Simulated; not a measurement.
# (KH)4 cube (K4H4): one molecule under many settings

Aim: run (KH)4 cube (K4H4) under a spread of inputs, and see what each costs and gives.

Program: an electronic-structure code, Gaussian basis. Level of theory: the settings change from run to run. These are calculated values, not measurements.

### Step 1. The relaxed structure

An earlier PBE0-D4/def2-SVP relaxation fixed the geometry.

8 atoms, charge 0, spin multiplicity 1.

Atoms are counted from 1 here; the program's logs count them from 0.

Angles: H2–K1–K3 43.9°, H2–K1–H4 87.8°, H2–K1–K5 88.5°, H2–K1–H6 87.8°, H2–K1–K7 43.9°, K3–K1–H4 43.9°, K3–K1–K5 60.0°, K3–K1–H6 88.5°, K3–K1–K7 60.0°, H4–K1–K5 43.9°, H4–K1–H6 87.8°, H4–K1–K7 88.5°, K5–K1–H6 43.9°, K5–K1–K7 60.0°, H6–K1–K7 43.9°, K1–H2–K3 92.1°, K1–H2–K7 92.1°, K3–H2–K7 92.1° and more.

Coordinates:

```
K    -1.9911    1.1657    0.1298
H     0.0142    1.2933    1.8117
K     1.7592    1.4926   -0.1327
H    -0.2375    1.2675   -1.8146
K    -0.0146   -1.3425   -1.8808
H    -1.6947   -1.4378    0.1279
K     0.2465   -1.3157    1.8837
H     1.9180   -1.1229   -0.1250
```

### Step 2. PBE/STO-3G

This run has D3(BJ) with three-body dispersion.

in.yaml

```yaml
crystal:
  periodic: [false, false, false]
  atoms:
    - {symbol: K, position_ang: [-1.991069, 1.165699, 0.129832]}
    - {symbol: H, position_ang: [0.014171, 1.293282, 1.811734]}
    - {symbol: K, position_ang: [1.759243, 1.492597, -0.132681]}
    - {symbol: H, position_ang: [-0.237459, 1.267472, -1.814632]}
    - {symbol: K, position_ang: [-0.014638, -1.342537, -1.880806]}
    - {symbol: H, position_ang: [-1.694738, -1.437836, 0.127863]}
    - {symbol: K, position_ang: [0.246537, -1.315749, 1.883706]}
    - {symbol: H, position_ang: [1.917963, -1.122927, -0.125016]}
basis:
  gaussian: {orbitals: STO-3G}
hamiltonian: {xc: {name: PBE}, dispersion: d3bjatm}
scf: {omitted_lower_state_checks: [starts]}
output: {forces: true}
```

On the command line:

```sh
> dft run in.yaml --threads 4 --pin off --events-out ev --progress --plain --max-ram 3916MiB
```

Standard output, shortened:

```text
Functional definition: PBE
  name "PBE"
  cite "Perdew, Burke & Ernzerhof, Phys. Rev. Lett. 77, 3865 (1996) doi:10.1103/PhysRevLett.77.3865"
  parent pbe
[...]
682 factors; integrals over basis functions are off by at most 4.5e-4 eV
[...]
mean field -64667.48714178 eV, -2376.4863192632 hartree, gradient 1.8e-5 eV, S^2 0.000000; 0 other end points of the search recorded, 0 dependent functions left out
[...]
reference -64667.48718360 eV, -2376.4863208002 hartree; 40, 40 occupied and 16, 16 virtual orbitals, 682 factors
Total energy: -64667.69046714 eV, -2376.4937913325 hartree
Atom 0 at    -1.991069     1.165699     0.129832 Å, force     0.903535    -0.529031    -0.058981 eV/Å
Atom 1 at     0.014171     1.293282     1.811734 Å, force    -0.003580    -0.324372    -0.454387 eV/Å
Atom 2 at     1.759243     1.492597    -0.132681 Å, force    -0.798400    -0.677338     0.060146 eV/Å
Atom 3 at    -0.237459     1.267472    -1.814632 Å, force     0.059590    -0.318041     0.455333 eV/Å
Atom 4 at    -0.014638    -1.342537    -1.880806 Å, force     0.006562     0.609263     0.853501 eV/Å
Atom 5 at    -1.694738    -1.437836     0.127863 Å, force     0.425282     0.360809    -0.032084 eV/Å
Atom 6 at     0.246537    -1.315749     1.883706 Å, force    -0.111956     0.597072    -0.854859 eV/Å
Atom 7 at     1.917963    -1.122927    -0.125016 Å, force    -0.481034     0.281638     0.031331 eV/Å
Dipole moment:     0.000069     0.000011     0.000052 e Å
Checks for a lower state left out: starts
```

Wall time 1.1 s (4 threads of Arm Neoverse V1, shared host).

Largest force 1.049 eV/Å, dipole 0.00 D.

### Step 3. B97/6-31G

Set apart from the defaults: charge +1, multiplicity 2.

in.yaml, as its differences from that of step 2:

```diff
@@ -12,5 +12,5 @@
 basis:
-  gaussian: {orbitals: STO-3G}
-hamiltonian: {xc: {name: PBE}, dispersion: d3bjatm}
-scf: {omitted_lower_state_checks: [starts]}
-output: {forces: true}
+  gaussian: {orbitals: 6-31G}
+total_charge: 1
+magnetization: {spin_polarized: true, initial_magnetization: 1}
+hamiltonian: {xc: {name: B97}}
```

Launched as before.

Standard output, shortened:

```text
Functional definition: B97
  name "B97"
  cite "Becke, J. Chem. Phys. 107, 8554 (1997) doi:10.1063/1.475007"
[...]
      + integral(e_c_pw_opposite_spin*poly(b97_u_opposite, cos0, cos1, cos2))
1300 factors; integrals over basis functions are off by at most 3.3e-4 eV
[...]
mean field -65346.06611512 eV, -2401.4236365762 hartree, gradient 2.8e-5 eV, S^2 0.762857; 4 other end points of the search recorded, 0 dependent functions left out
reference -65346.06617865 eV, -2401.4236389110 hartree; 40, 39 occupied and 84, 85 virtual orbitals, 1300 factors
Total energy: -65346.06617865 eV, -2401.4236389110 hartree
```

Run time: 34 s. Hardware: 4 threads of Arm Neoverse V1, shared host; peak memory 0.87 GiB.

⟨S²⟩ 0.763.

### Step 4. wB97X-V/STO-3G

Options: atoms shaken by 0.03 Å, the search for lower states set to light.

in.yaml

```yaml
crystal:
  periodic: [false, false, false]
  atoms:
    - {symbol: K, position_ang: [-2.048412, 1.149661, 0.138318]}
    - {symbol: H, position_ang: [0.009113, 1.242936, 1.858362]}
    - {symbol: K, position_ang: [1.707191, 1.540242, -0.094607]}
    - {symbol: H, position_ang: [-0.226394, 1.241148, -1.800251]}
    - {symbol: K, position_ang: [-0.081896, -1.318422, -1.885041]}
    - {symbol: H, position_ang: [-1.695324, -1.456452, 0.121187]}
    - {symbol: K, position_ang: [0.266084, -1.338802, 1.885134]}
    - {symbol: H, position_ang: [1.926470, -1.109457, -0.102406]}
basis:
  gaussian: {orbitals: STO-3G}
hamiltonian: {xc: {name: wB97X-V}}
scf: {lower_state_search: light}
```

The command is unchanged.

Standard output, shortened:

```text
Functional definition: wB97X-V
  name "wB97X-V"
  cite "Mardirossian & Head-Gordon, Phys. Chem. Chem. Phys. 16, 9904 (2014) doi:10.1039/C3CP54374A"
  cite "Becke, J. Chem. Phys. 107, 8554 (1997) doi:10.1063/1.475007"
  cite "Vydrov & Van Voorhis, J. Chem. Phys. 133, 244103 (2010) doi:10.1063/1.3521275"
[...]
      + integral(e_c_pw_opposite_spin*poly(b97_u_opposite, cos0, cos1)) + vv10(b, c)
682 factors; integrals over basis functions are off by at most 4.9e-4 eV
220 factors; integrals over basis functions are off by at most 1.7e-5 eV
[...]
mean field -64685.40851820 eV, -2377.1449176992 hartree, gradient 3.2e-5 eV, S^2 0.000000; 0 other end points of the search recorded, 0 dependent functions left out
reference -64685.40851607 eV, -2377.1449176209 hartree; 40, 40 occupied and 16, 16 virtual orbitals, 682 factors
Total energy: -64685.40851607 eV, -2377.1449176209 hartree
```

Wall time 7.5 s (4 threads of Arm Neoverse V1, shared host).

### Step 5. All runs side by side

```csv
level,charge,multiplicity,geometry,functions,energy (eV),time
PBE/STO-3G,0,1,relaxed,56,-64667.690,1.1 s
B97/6-31G,1,2,relaxed,124,-65346.066,34 s
wB97X-V/STO-3G,0,1,shaken,56,-64685.409,7.5 s
```

### Step 6. What came out

| quantity | value |
| --- | --- |
| runs | 3 |
| quickest | PBE/STO-3G, 1.1 s |
| slowest | B97/6-31G, 34 s |

In words: The runs differ in state or geometry as well as level, so their energies can't be set against each other. B97/6-31G took 29 times as long as PBE/STO-3G. The jobs differ in tasks and options as well as level. At the PBE0-D4/def2-SVP geometry and in the same state, the sound runs without point charges leave forces up to 1.05 eV/Å (PBE/STO-3G).
